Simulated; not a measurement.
Program: an electronic-structure code.

Input:

```yaml
accuracy: low
crystal:
  lattice:
    - [-3.03433, -1.751871, 9.802941]
    - [3.03433, -1.751871, 9.802941]
    - [0.0, 3.503742, 9.802941]
  atoms:
    - { symbol: Ba, position: [0.09554299, 0.13713389, 0.14358983] }
    - { symbol: Ba, position: [0.42068198, 0.37343789, 0.35837928] }
    - { symbol: Sr, position: [-0.00359582, -0.02779441, 0.03195481] }
    - { symbol: Ir, position: [0.20135322, 0.26391078, 0.28383069] }
    - { symbol: O, position: [0.16094845, 0.13608014, 0.59283936] }
    - { symbol: O, position: [0.59544068, 0.12178789, 0.12556527] }
    - { symbol: O, position: [0.19722656, 0.55561351, 0.10907487] }
    - { symbol: O, position: [0.37694197, 0.34975224, 0.87564629] }
    - { symbol: O, position: [0.35325469, 0.88624774, 0.38929795] }
    - { symbol: O, position: [0.88505954, 0.38379392, 0.35948319] }
    - { symbol: Ba, position: [0.59938336, 0.58091926, 0.64319706] }
    - { symbol: Ba, position: [0.80807846, 0.94326078, 0.86295597] }
    - { symbol: Sr, position: [0.47532187, 0.48998799, 0.50555892] }
    - { symbol: Ir, position: [0.75589471, 0.77044253, 0.71316784] }
    - { symbol: O, position: [0.67745114, 0.66396431, 0.02304453] }
    - { symbol: O, position: [0.07290517, 0.74072302, 0.54606519] }
    - { symbol: O, position: [0.58907903, 0.11447877, 0.64256524] }
    - { symbol: O, position: [0.78857825, 0.96263537, 0.38508791] }
    - { symbol: O, position: [0.95302916, 0.40922861, 0.72449807] }
    - { symbol: O, position: [0.42013838, 0.81181307, 0.89901266] }
basis:
  ecutwfc: 420.0
kpoints:
  mp_grid: { grid: [3, 3, 3] }
hamiltonian:
  xc: pbe
scf:
  occupations: { method: fermi_dirac, width: 0.17 }
  lower_state_search: "off"
  max_iter: 74
md:
  timestep: -0.5
  n_steps: 25
  ensemble: nvt_langevin
  temperature: 1600.0
  initial_velocities: maxwell_boltzmann
  seed: 89055
  friction: 0.02
```

Launched with:

```bash
$ dft run input.yaml --threads 4 --pin off --max-ram 10240MiB --backend cpu --events-out ev --progress --plain --runs-dir out
```

Problem. Does this input run?

Solution. The input was rejected before any iteration.

```
Error: invalid value for `md.timestep`: must be finite and > 0; got -0.5 fs
```

The PBE dynamics run behind this (20 atoms in its input) lasted 0.03 s of wall time on 4 threads of Arm Neoverse V1. The host was shared, and the program was a development build.
